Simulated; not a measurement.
# ErRu: what a guessed cell relaxes into

Aim: relax a trial structure of ErRu and see where it ends.

Method: DFT PBE, scalar-relativistic, plane waves, PAW; 4f electrons in the core of a trivalent norm-conserving potential.

## 1. The system as given

It takes space group Fm-3m (No. 225, cubic). The conventional cell has a = 5.653 Å, b = 5.653 Å, c = 5.653 Å, α = 90.00°, β = 90.00°, γ = 90.00°. Around Er (site symmetry m-3m) lie 6 Ru at 2.83 Å. Around Ru (site symmetry m-3m) lie 6 Er at 2.83 Å.

Structure file:

```
CELL_PARAMETERS angstrom
0.00000 2.82628 2.82628
2.82628 0.00000 2.82628
2.82628 2.82628 0.00000
ATOMIC_POSITIONS crystal
Er 0.50000 0.50000 0.50000
Ru 0.00000 0.00000 0.00000
```

Recipe of the guess: species swapped into a database cell of LaBi (Fm-3m, No. 225), with Er on the La sites and Ru on the Bi sites. Lengths come from tabulated atomic sizes and are only a guess.

## 2. The guess as it stands, on a coarse mesh

Input file input.yaml:

```yaml
crystal:
  lattice:
    - [0.0, 2.82627836, 2.82627836]
    - [2.82627836, 0.0, 2.82627836]
    - [2.82627836, 2.82627836, 0.0]
  atoms:
    - { symbol: Er, position: [0.5, 0.5, 0.5] }
    - { symbol: Ru, position: [0.0, 0.0, 0.0] }
basis:
  ecutwfc: 770
kpoints:
  mp_grid: { grid: [6, 6, 6] }
hamiltonian:
  xc: pbe
  pseudopotentials:
    kind: paw
    paw: { Er: "pseudopotentials/pbe/nc/lanthanide_3plus/Er.nc.paw" }
scf:
  occupations: { method: gaussian, width: 0.1 }
  lower_state_search: "off"
output:
  forces: true
  stress: true
  eigenvalues: true
```

Command:

```bash
> dft run input.yaml --threads 1 --pin off --max-ram 2560MiB --backend cpu --events-out ev --progress --plain --runs-dir out
```

Output:

```text
[... 32 lines left out ...]
SCF 1 converged in 7 iterations: F = -7106.429909 eV  dr2 = 4.65e-8
SCF converged after 7 iterations
Free energy (F): -7106.429909 eV
Harris-Foulkes:  -7106.429909 eV  (|F-HF|=3.95e-8)
Internal energy: -7106.411026 eV  (E = F + TS)
E sigma→0 (E₀):  -7106.420467 eV
Entropy (-TS):   -0.018883 eV (-9.442 meV/atom)
Fermi energy:    12.890883 eV
--- Per-component energies (eV) ---
  E_band       = -298.074410
  E_kinetic    = 823.772527
  E_local      = -2438.266688  (includes V_loc(G=0)·N_el)
  E_nonlocal   = 342.018850
  E_hartree    = 822.909794
  E_xc         = -503.495080
  E_vxc        = -445.874241  (∫ρ·V_xc dr)
  E_paw        = -3463.135232  (= ΣΔE_a)
  E_vpaw       = -225.552752  (= ΣTr[D̂ρ^β])
  E_aug_tail   = 0.000047  (compensation charges beyond the density's cutoff)
  E_ewald      = -2690.215243
  E_smearing   = -0.018883  (= −TS)
  E_closure    = 0.000000  (closes the sum)
  Σ components = -7106.429909   (vs F -7106.429909, Δ=0.00e0)
--- Forces (eV/Å), atoms counted from 1 ---
  atom   1  Er     0.00000000    -0.00000000    -0.00000000
  atom   2  Ru    -0.00000000    -0.00000000    -0.00000000
  max |Σ_I F_I| component: 3.23e-29 eV/Å
--- Stress (GPa, compression-positive) ---
       -4.473352      -0.000000       0.000000
       -0.000000      -4.473352      -0.000000
       -0.000000       0.000000      -4.473352
  P = ⅓ Tr σ = -4.4734 GPa (-44.734 kbar)
--- Band table (eV; the first three rows and the last of 16) ---
  k-point 0: bands = ["-58.2399", "-36.8509", "-28.3190", "-28.3190", "-28.3190", "-10.6644", "-10.6644", "-10.6644", "7.7659", "10.8331", "10.8331", "11.0552", "11.0552", "11.0552", "18.2986", "18.2986", "18.2986", "20.5838"]
  k-point 1: bands = ["-58.2397", "-36.8503", "-28.3196", "-28.3193", "-28.3193", "-10.7149", "-10.6791", "-10.6791", "8.3299", "11.0517", "11.1181", "11.1181", "11.3269", "11.3269", "17.2860", "17.8323", "17.8323", "19.1980"]
  k-point 2: bands = ["-58.2393", "-36.8491", "-28.3210", "-28.3200", "-28.3200", "-10.8137", "-10.7083", "-10.7083", "9.7979", "11.1393", "11.7937", "11.7937", "12.0718", "12.0718", "15.4712", "16.1070", "16.1070", "18.2800"]
  k-point 15: bands = ["-58.2390", "-36.8438", "-28.3321", "-28.3277", "-28.3216", "-10.7906", "-10.7503", "-10.7459", "10.4586", "11.0710", "11.8084", "11.8419", "12.3368", "12.9825", "14.8950", "15.9951", "16.4087", "18.6717"]
```

Run time: 4.8 s. Hardware: 1 thread of Intel Xeon at 2.50GHz (Skylake/Cascade Lake), shared host; peak memory 0.35 GiB.

The probe gives pressure -4.5 GPa, largest force 0.00 eV/Å, gap on this mesh none (metal). A cheap, loose relaxation comes first.

## 3. A loose first relaxation

Changes to input.yaml since step 2:

```diff
@@ -24 +24,6 @@
   eigenvalues: true
+relax:
+  adjacent_minimum: "off"
+  f_tol: 0.04
+  max_steps: 70
+  cell: { stress_tol: 0.4 }
```

Command:

```bash
> dft run input.yaml --threads 1 --pin off --max-ram 2560MiB --backend cpu --events-out ev --progress --plain --runs-dir out
```

Output:

```text
Warning: RAYON_NUM_THREADS=1 ignored (pool sized by the plan → 1); use --threads N
Er: read from a norm-conserving record beside PAW files; such a site has no one-centre terms, and under a hybrid no exact exchange with its core (scaled_semilocal), whatever hamiltonian.pseudopotentials.frozen_core_exchange says
Engine: dft, x86_64-unknown-linux-gnu
Pseudopotentials: kind: paw
Pseudopotential: Er, nc, valence charge 11, recommended cutoff 761.918815 eV (normal), <dir>
Pseudopotential: Ru, paw, valence charge 16, recommended cutoff 420 eV (normal), Ru.paw
Functional definition: PBE
  parameter kappa = 0.804
  parameter beta = 0.06672455060314922
  exchange = pbe_x(kappa = kappa, mu = beta*pi^2/3)
  correlation = pbe_c(beta = beta)
Crystal: 2 atoms, lattice volume = 45.152 Å³
Basis set: ecut = 770 eV, 2133 PW (Γ), exchange–correlation on 80×80×80 points (8 copies of the dense FFT grid, shifted against one another)
Bands: 18, of which v1, the nominal top of the filled ones, is band 14 counted from 1 (13 counted from 0)
Symmetry: 48 space group operations
Space group: Fm-3m (ITA 225), of the structure as read, at distance tolerance 3.6e-5 Å
k-points: 16 of 216
Non-local potential: Er, projectors of the file, l = 0: 2, l = 1: 2, l = 2: 2, l = 3: 1
Non-local potential: Ru, projectors of the file, l = 0: 3, l = 1: 2, l = 2: 2, l = 3: 1
PAW form: soft (Blöchl's): semilocal exchange-correlation on the pseudo side does not see the compensation charge
PAW one-centre angular grid: Ru, 590 points (default); XC on 64 Gauss nodes
Initial density: superposition of atomic densities (chi_scale 0.1, normalization cell, long waves kept (reshape's long-wave potential 0.00 eV rms))
Initial wavefunctions: pseudopotential atomic-orbital guess
Functional: x = pbe(κ = 0.804, μ = 0.2195149727645171), c = pbe(β = 0.06672455060314922)
SCF iter   1: F=—  HF=-7108.887024 eV  |F-HF|=—  |Δ(HF+E_count)|=         —  Δρ=1.72e-1  dr2=2.24e1  ethr=3.10e-3  ⟨swp⟩=4.4  Hψ=1181  notcnv=0
preconditioner: auto → none  [insulator: Δε(μ)=0.137 eV  Ē_g=4.082 eV  σ=0.100 eV  W_gap=0.62  n_scr=14 (ndim 8)  ℏωp=18.3 eV  f_vac=0.000  D(μ)=2.86/eV (n_scr^D=26)  ε∞_Penn≈21.2]
SCF iter   2: F=—  HF=-7106.493476 eV  |F-HF|=—  |Δ(HF+E_count)|=    2.39e0  Δρ=1.79e-2  dr2=1.96e-1  ethr=3.10e-3  ⟨swp⟩=3.4  Hψ=761  notcnv=0  defer=3
SCF iter   3: F=—  HF=-7106.434805 eV  |F-HF|=—  |Δ(HF+E_count)|=   5.87e-2  Δρ=8.82e-3  dr2=4.54e-2  ethr=7.27e-4  ⟨swp⟩=3.5  Hψ=653  notcnv=0  defer=2
SCF iter   4: F=—  HF=-7106.430057 eV  |F-HF|=—  |Δ(HF+E_count)|=   4.75e-3  Δρ=2.12e-3  dr2=2.78e-3  ethr=1.68e-4  ⟨swp⟩=2.4  Hψ=440  notcnv=0  defer=2
SCF iter   5: F=—  HF=-7106.429906 eV  |F-HF|=—  |Δ(HF+E_count)|=   1.52e-4  Δρ=1.35e-4  dr2=2.37e-6  ethr=1.03e-5  ⟨swp⟩=2.2  Hψ=366  notcnv=0  defer=2
SCF iter   6: F=—  HF=-7106.429909 eV  |F-HF|=—  |Δ(HF+E_count)|=   3.03e-6  Δρ=3.64e-5  dr2=1.46e-7  ethr=3.70e-10  ⟨swp⟩=8.8  Hψ=1686  notcnv=0
SCF iter   7: F=-7106.429909 eV  HF=-7106.429909 eV  |F-HF|=3.96e-8  |Δ(HF+E_count)|=   3.59e-7  Δρ=7.42e-6  dr2=4.65e-8  ethr=3.70e-10  ⟨swp⟩=5.4  Hψ=1280  notcnv=0
SCF 1 converged in 7 iterations: F = -7106.429909 eV  dr2 = 4.65e-8
relax step   1: F+E_penalty+E_count = -7106.42990909 eV  Δ(F+E_penalty+E_count) = +0.000e0 eV  max|allowed force component| = 9.966e-29 eV/Å  Δτ_max = 0.0000 Å  P = -4.473 GPa  Ω = 45.152 Å³  (7 SCF iters, dr2 threshold 1.00e-7 eV, accepted)
Crystal: 2 atoms, lattice volume = 40.074 Å³
Basis set: ecut = 770 eV, 1917 PW (Γ), exchange–correlation on 80×80×80 points (8 copies of the dense FFT grid, shifted against one another)
Initial density: handed on by an earlier stage of this run
Initial wavefunctions: those handed on with the density
iter 1 solved again at ethr=5.77e-4 eV; its pass at ethr=3.10e-3 eV (dr2=1.56e-1 eV) is discarded
SCF iter   1: F=—  HF=-7106.444242 eV  |F-HF|=—  |Δ(HF+E_count)|=         —  Δρ=1.51e-2  dr2=1.57e-1  ethr=5.77e-4  ⟨swp⟩=1.0  Hψ=1731  notcnv=0
preconditioner: auto → none  [insulator: Δε(μ)=0.145 eV  Ē_g=12.672 eV  σ=0.100 eV  W_gap=0.59  n_scr=14 (ndim 8)  ℏωp=24.2 eV  f_vac=0.000  D(μ)=3.19/eV (n_scr^D=26)  ε∞_Penn≈4.6]
SCF iter   2: F=—  HF=-7106.421511 eV  |F-HF|=—  |Δ(HF+E_count)|=   2.27e-2  Δρ=3.02e-3  dr2=4.59e-3  ethr=5.77e-4  ⟨swp⟩=2.1  Hψ=407  notcnv=0
SCF iter   3: F=—  HF=-7106.420933 eV  |F-HF|=—  |Δ(HF+E_count)|=   5.78e-4  Δρ=7.98e-4  dr2=1.87e-4  ethr=1.70e-5  ⟨swp⟩=1.9  Hψ=312  notcnv=0
SCF iter   4: F=—  HF=-7106.420927 eV  |F-HF|=—  |Δ(HF+E_count)|=   5.64e-6  Δρ=7.85e-5  dr2=7.59e-7  ethr=6.91e-7  ⟨swp⟩=2.4  Hψ=461  notcnv=0
SCF iter   5: F=—  HF=-7106.420928 eV  |F-HF|=—  |Δ(HF+E_count)|=   5.46e-7  Δρ=2.96e-5  dr2=2.55e-7  ethr=2.81e-9  ⟨swp⟩=2.2  Hψ=510  notcnv=0
SCF iter   6: F=-7106.420928 eV  HF=-7106.420928 eV  |F-HF|=6.32e-9  |Δ(HF+E_count)|=   9.90e-8  Δρ=6.46e-6  dr2=1.01e-8  ethr=7.41e-10  ⟨swp⟩=5.6  Hψ=1278  notcnv=0
SCF 2 converged in 6 iterations: F = -7106.420928 eV  dr2 = 1.01e-8
relax step   2: F+E_penalty+E_count = -7106.42092782 eV  Δ(F+E_penalty+E_count) = +8.981e-3 eV  max|allowed force component| = 8.086e-30 eV/Å  Δτ_max = 0.0000 Å  P = +6.136 GPa  Ω = 40.074 Å³  energy of the carried Pulay correction = +1.941e-4 eV  (6 SCF iters, dr2 threshold 2.00e-7 eV, rejected (line search))
Crystal: 2 atoms, lattice volume = 42.862 Å³
Basis set: ecut = 770 eV, 2085 PW (Γ), exchange–correlation on 80×80×80 points (8 copies of the dense FFT grid, shifted against one another)
iter 1 solved again at ethr=2.07e-4 eV; its pass at ethr=3.10e-3 eV (dr2=5.58e-2 eV) is discarded
SCF iter   1: F=—  HF=-7106.475000 eV  |F-HF|=—  |Δ(HF+E_count)|=         —  Δρ=8.64e-3  dr2=5.66e-2  ethr=2.07e-4  ⟨swp⟩=2.0  Hψ=1646  notcnv=0
preconditioner: auto → Kerker (q_TF=auto, 2.526 Å⁻¹)  [metal: Δε(μ)=0.102 eV  Ē_g=4.735 eV  σ=0.100 eV  W_gap=0.50  n_scr=14 (ndim 8)  ℏωp=18.8 eV  f_vac=0.000  D(μ)=3.05/eV (n_scr^D=26)]
SCF iter   2: F=—  HF=-7106.468376 eV  |F-HF|=—  |Δ(HF+E_count)|=   6.62e-3  Δρ=3.66e-3  dr2=1.07e-2  ethr=2.07e-4  ⟨swp⟩=1.0  Hψ=288  notcnv=0
SCF iter   3: F=—  HF=-7106.466882 eV  |F-HF|=—  |Δ(HF+E_count)|=   1.49e-3  Δρ=6.07e-4  dr2=1.34e-4  ethr=3.97e-5  ⟨swp⟩=2.0  Hψ=320  notcnv=0
SCF iter   4: F=—  HF=-7106.466875 eV  |F-HF|=—  |Δ(HF+E_count)|=   7.26e-6  Δρ=1.06e-4  dr2=3.73e-6  ethr=4.95e-7  ⟨swp⟩=2.3  Hψ=485  notcnv=0
SCF iter   5: F=—  HF=-7106.466880 eV  |F-HF|=—  |Δ(HF+E_count)|=   4.88e-6  Δρ=2.89e-5  dr2=4.50e-7  ethr=1.38e-8  ⟨swp⟩=2.4  Hψ=489  notcnv=0
SCF iter   6: F=—  HF=-7106.466880 eV  |F-HF|=—  |Δ(HF+E_count)|=   4.67e-7  Δρ=7.43e-6  dr2=3.18e-8  ethr=1.67e-9  ⟨swp⟩=2.1  Hψ=436  notcnv=0
SCF iter   7: F=—  HF=-7106.466880 eV  |F-HF|=—  |Δ(HF+E_count)|=   1.27e-9  Δρ=1.54e-6  dr2=1.31e-9  ethr=1.18e-10  ⟨swp⟩=1.8  Hψ=369  notcnv=0
SCF iter   8: F=-7106.466880 eV  HF=-7106.466880 eV  |F-HF|=6.55e-11  |Δ(HF+E_count)|=  1.53e-10  Δρ=4.64e-7  dr2=1.01e-10  ethr=4.74e-12  ⟨swp⟩=4.7  Hψ=1034  notcnv=0
the search or the solves at the SCF's close seem to have found levels that the self-consistency loop had missed (the run counts 2). By its estimate they hold under 1e-12 electrons; where the run keeps them, the occupations were computed again with them
SCF 3 converged in 8 iterations: F = -7106.466880 eV  dr2 = 1.01e-10
relax step   3: F+E_penalty+E_count = -7106.46687961 eV  Δ(F+E_penalty+E_count) = -3.697e-2 eV  max|allowed force component| = 4.234e-29 eV/Å  Δτ_max = 0.0000 Å  P = -0.487 GPa  Ω = 42.862 Å³  energy of the carried Pulay correction = +8.476e-5 eV  (8 SCF iters, accepted)
Crystal: 2 atoms, lattice volume = 42.598 Å³
iter 1 solved again at ethr=1.97e-6 eV; its pass at ethr=3.10e-3 eV (dr2=5.32e-4 eV) is discarded
SCF iter   1: F=—  HF=-7106.467319 eV  |F-HF|=—  |Δ(HF+E_count)|=         —  Δρ=8.14e-4  dr2=4.99e-4  ethr=1.97e-6  ⟨swp⟩=2.1  Hψ=1562  notcnv=0
preconditioner: auto → Kerker (q_TF=auto, 2.529 Å⁻¹)  [metal: Δε(μ)=0.068 eV  Ē_g=4.708 eV  σ=0.100 eV  W_gap=0.34  n_scr=14 (ndim 8)  ℏωp=18.9 eV  f_vac=0.000  D(μ)=3.19/eV (n_scr^D=26)]
SCF iter   2: F=—  HF=-7106.467260 eV  |F-HF|=—  |Δ(HF+E_count)|=   5.86e-5  Δρ=3.13e-4  dr2=7.79e-5  ethr=1.85e-6  ⟨swp⟩=1.0  Hψ=288  notcnv=0
SCF iter   3: F=—  HF=-7106.467251 eV  |F-HF|=—  |Δ(HF+E_count)|=   9.81e-6  Δρ=5.86e-5  dr2=2.13e-6  ethr=2.88e-7  ⟨swp⟩=1.6  Hψ=300  notcnv=0
iter 4 did not close the SCF: its close was put off for the readings that it lacked (scf_convergence_deferred on its scf_iter line)
SCF iter   4: F=-7106.467250 eV  HF=-7106.467250 eV  |F-HF|=7.18e-8  |Δ(HF+E_count)|=   4.63e-7  Δρ=1.56e-5  dr2=1.17e-7  ethr=7.90e-9  ⟨swp⟩=2.2  Hψ=382  notcnv=0
iter 5 did not close the SCF: its close was put off for the readings that it lacked (scf_convergence_deferred on its scf_iter line)
SCF iter   5: F=-7106.467250 eV  HF=-7106.467250 eV  |F-HF|=4.25e-9  |Δ(HF+E_count)|=   1.81e-8  Δρ=3.75e-6  dr2=6.25e-9  ethr=4.32e-10  ⟨swp⟩=2.0  Hψ=505  notcnv=0
SCF iter   6: F=-7106.467250 eV  HF=-7106.467250 eV  |F-HF|=1.64e-10  |Δ(HF+E_count)|=   1.04e-9  Δρ=7.60e-7  dr2=3.85e-10  ethr=2.31e-11  ⟨swp⟩=1.7  Hψ=864  notcnv=0
SCF 4 converged in 6 iterations: F = -7106.467250 eV  dr2 = 3.85e-10
relax step   4: F+E_penalty+E_count = -7106.46725021 eV  Δ(F+E_penalty+E_count) = -3.706e-4 eV  max|allowed force component| = 1.446e-29 eV/Å  Δτ_max = 0.0000 Å  P = +0.051 GPa  Ω = 42.598 Å³  energy of the carried Pulay correction = +9.481e-5 eV  (6 SCF iters, dr2 threshold 2.00e-7 eV, accepted)
Basis set: ecut = 770 eV, 2085 PW (Γ), exchange–correlation on 72×72×72 points (8 copies of the dense FFT grid, shifted against one another)
Initial wavefunctions: pseudopotential atomic-orbital guess (no wavefunctions were taken with the density)
iter 1 solved again at ethr=2.56e-8 eV; its pass at ethr=3.10e-3 eV (dr2=6.91e-6 eV) is discarded
SCF iter   1: F=—  HF=-7106.467187 eV  |F-HF|=—  |Δ(HF+E_count)|=         —  Δρ=2.39e-5  dr2=1.30e-8  ethr=2.56e-8  ⟨swp⟩=3.2  Hψ=2128  notcnv=0
preconditioner: auto → Kerker (q_TF=auto, 2.529 Å⁻¹)  [metal: Δε(μ)=0.071 eV  Ē_g=4.713 eV  σ=0.100 eV  W_gap=0.35  n_scr=14 (ndim 8)  ℏωp=18.9 eV  f_vac=0.000  D(μ)=3.17/eV (n_scr^D=26)]
SCF iter   2: F=—  HF=-7106.467191 eV  |F-HF|=—  |Δ(HF+E_count)|=   3.95e-6  Δρ=1.25e-5  dr2=3.75e-9  ethr=4.80e-11  ⟨swp⟩=2.6  Hψ=537  notcnv=0
iter 3 did not close the SCF: its close was put off for the readings that it lacked (scf_convergence_deferred on its scf_iter line)
SCF iter   3: F=-7106.467191 eV  HF=-7106.467191 eV  |F-HF|=7.28e-12  |Δ(HF+E_count)|=   2.59e-8  Δρ=2.46e-7  dr2=2.16e-11  ethr=1.39e-11  ⟨swp⟩=2.0  Hψ=480  notcnv=0
iter 4 did not close the SCF: its close was put off for the readings that it lacked (scf_convergence_deferred on its scf_iter line)
SCF iter   4: F=-7106.467191 eV  HF=-7106.467191 eV  |F-HF|=2.73e-12  |Δ(HF+E_count)|=  6.37e-12  Δρ=9.31e-8  dr2=6.34e-12  ethr=1.00e-12  ⟨swp⟩=1.2  Hψ=291  notcnv=0
iter 5 did not close the SCF: its close was put off for the readings that it lacked (scf_convergence_deferred on its scf_iter line)
SCF iter   5: F=-7106.467191 eV  HF=-7106.467191 eV  |F-HF|=9.09e-13  |Δ(HF+E_count)|=  9.09e-13  Δρ=3.36e-8  dr2=2.97e-13  ethr=1.00e-12  ⟨swp⟩=1.0  Hψ=288  notcnv=0
iter 6 did not close the SCF: its close was put off for the readings that it lacked (scf_convergence_deferred on its scf_iter line)
SCF iter   6: F=-7106.467191 eV  HF=-7106.467191 eV  |F-HF|=9.09e-13  |Δ(HF+E_count)|=  2.73e-12  Δρ=1.03e-8  dr2=3.11e-14  ethr=1.00e-12  ⟨swp⟩=1.0  Hψ=288  notcnv=0
SCF iter   7: F=-7106.467191 eV  HF=-7106.467191 eV  |F-HF|=9.09e-13  |Δ(HF+E_count)|=  1.82e-12  Δρ=2.77e-9  dr2=1.46e-15  ethr=1.00e-12  ⟨swp⟩=1.8  Hψ=652  notcnv=0
SCF 5 converged in 7 iterations: F = -7106.467191 eV  dr2 = 1.46e-15
relax step   5: F+E_penalty+E_count = -7106.46719143 eV  Δ(F+E_penalty+E_count) = +5.877e-5 eV  max|allowed force component| = 1.348e-29 eV/Å  Δτ_max = 0.0000 Å  P = +0.048 GPa  Ω = 42.598 Å³  stress off target by 4.79e-2 GPa  SCF on the basis re-selected at this cell (its energy is not comparable with the rows above)  (7 SCF iters)
basis re-selected at this cell: Δ(F+E_penalty+E_count) = +5.877e-5 eV, ΔP = -0.004 GPa vs the last step (what re-selecting the basis moved, of the pressure what is left beyond the Pulay correction that the steps carried, after the strain that the cell walked since its last selection, with what the two solves' SCF thresholds leave and, on support functions, any second-order correction that the steps lacked; it is no measure of the basis error at this ecutwfc). The dense FFT grid was sized anew with the basis: this SCF ran on 36×36×36 points, the steps before it on 40×40×40, so part of this shift can come from that change (see relax.cell in the input reference). This SCF's stress stands 4.79e-2 GPa from its target on what of the cell is left free (relax.cell.stress_tol is 4.00e-1 GPa) and its largest allowed force component is 1.35e-29 eV/Å (relax.f_tol is 4.00e-2 eV/Å): within both
SCF converged after 7 iterations
Free energy (F): -7106.467191 eV
Harris-Foulkes:  -7106.467191 eV  (|F-HF|=9.09e-13)
Internal energy: -7106.451334 eV  (E = F + TS)
E sigma→0 (E₀):  -7106.459263 eV
Entropy (-TS):   -0.015857 eV (-7.929 meV/atom)
Fermi energy:    13.828409 eV
--- Per-component energies (eV) ---
  E_band       = -272.385945
  E_kinetic    = 826.843724
  E_local      = -2361.075712  (includes V_loc(G=0)·N_el)
  E_nonlocal   = 342.244568
  E_hartree    = 796.407967
  E_xc         = -504.669268
  E_vxc        = -447.467674  (∫ρ·V_xc dr)
  E_paw        = -3463.267188  (= ΣΔE_a)
  E_vpaw       = -225.746832  (= ΣTr[D̂ρ^β])
  E_aug_tail   = 0.000048  (compensation charges beyond the density's cutoff)
  E_ewald      = -2742.935472
  E_smearing   = -0.015857  (= −TS)
  E_closure    = 0.000000  (closes the sum)
  Σ components = -7106.467191   (vs F -7106.467191, Δ=0.00e0)
--- Forces (eV/Å), atoms counted from 1 ---
  atom   1  Er     0.00000000    -0.00000000     0.00000000
  atom   2  Ru    -0.00000000     0.00000000     0.00000000
  max |Σ_I F_I| component: 2.35e-29 eV/Å
--- Stress (GPa, compression-positive) ---
        0.047896      -0.000000       0.000000
       -0.000000       0.047896      -0.000000
        0.000000      -0.000000       0.047896
  P = ⅓ Tr σ = 0.0479 GPa (0.479 kbar)
--- Band table (eV; the first three rows and the last of 16) ---
  k-point 0: bands = ["-57.3016", "-35.7184", "-27.3934", "-27.3934", "-27.3934", "-9.5513", "-9.5513", "-9.5513", "8.5816", "11.5947", "11.5947", "11.8093", "11.8093", "11.8093", "19.5510", "19.5510", "19.5510", "22.0087"]
  k-point 1: bands = ["-57.3013", "-35.7179", "-27.3938", "-27.3938", "-27.3938", "-9.6154", "-9.5707", "-9.5707", "9.1826", "11.8115", "11.9122", "11.9122", "12.1044", "12.1044", "18.4594", "19.0434", "19.0434", "20.5369"]
  k-point 2: bands = ["-57.3008", "-35.7168", "-27.3948", "-27.3947", "-27.3947", "-9.7402", "-9.6090", "-9.6090", "10.7226", "11.9315", "12.6635", "12.6635", "12.9222", "12.9222", "16.5926", "17.2066", "17.2066", "19.4908"]
  k-point 15: bands = ["-57.3002", "-35.7091", "-27.4111", "-27.4051", "-27.3964", "-9.7073", "-9.6605", "-9.6518", "11.1763", "11.9499", "12.6768", "12.6971", "13.3080", "13.9217", "15.9925", "17.1726", "17.5801", "19.8732"]
--- Relaxed structure (4 steps of the walk, 3 accepted, 1 SCFs on fresh bases) ---
  F+E_penalty+E_count = -7106.46719143 eV   max|allowed force component| = 1.348e-29 eV/Å   (the final SCF, on the basis selected at the relaxed cell)
  cell:  # Å, volume = 42.5980 Å³
    - [-1.7579033513489788e-33, 2.7719562492870917, 2.7719562492870917]
    - [2.7719562492870917, -3.821529024671692e-34, 2.7719562492870917]
    - [2.7719562492870917, 2.7719562492870917, -5.604909236185151e-34]
  atoms:
    - { symbol: Er, position: [0.5, 0.5, 0.5] }
    - { symbol: Ru, position: [1.0716737197825335e-46, -9.942033304006637e-47, -1.8980245398558126e-46] }
```

Run time: 21 s. Hardware: 1 thread of Intel Xeon at 2.50GHz (Skylake/Cascade Lake), shared host; peak memory 0.38 GiB.

Relaxation path:

```csv
step,energy from step 1 (eV/cell),largest force component (eV/Å),pressure (GPa),volume (Å³)
1,0.0000,0.0000,-4.47,45.15
2,0.0090,0.0000,6.14,40.07
3,-0.0370,0.0000,-0.49,42.86
4,-0.0373,0.0000,0.05,42.60
5,-0.0373,0.0000,0.05,42.60
```

Step 1 is the start. Step 5 repeats the geometry before it on a plane-wave basis chosen anew for that cell, so its energy need not be comparable with the rows above. Step 2 was tried and not accepted.

Lengths and angles in the start's conventional setting:

|  | before | after | change |
| --- | --- | --- | --- |
| a (Å) | 5.653 | 5.544 | -1.9 % |
| b (Å) | 5.653 | 5.544 | -1.9 % |
| c (Å) | 5.653 | 5.544 | -1.9 % |
| volume (Å³/atom) | 22.58 | 21.30 | -5.7 % |
| shortest distance (Å) | 2.826 | 2.772 | -1.9 % |
| space group (0.01 Å) | Fm-3m | Fm-3m | same |

Forces and stress were held to the start's 48 operations: a distortion of lower symmetry was not tested.

[end of part 1 of 2]
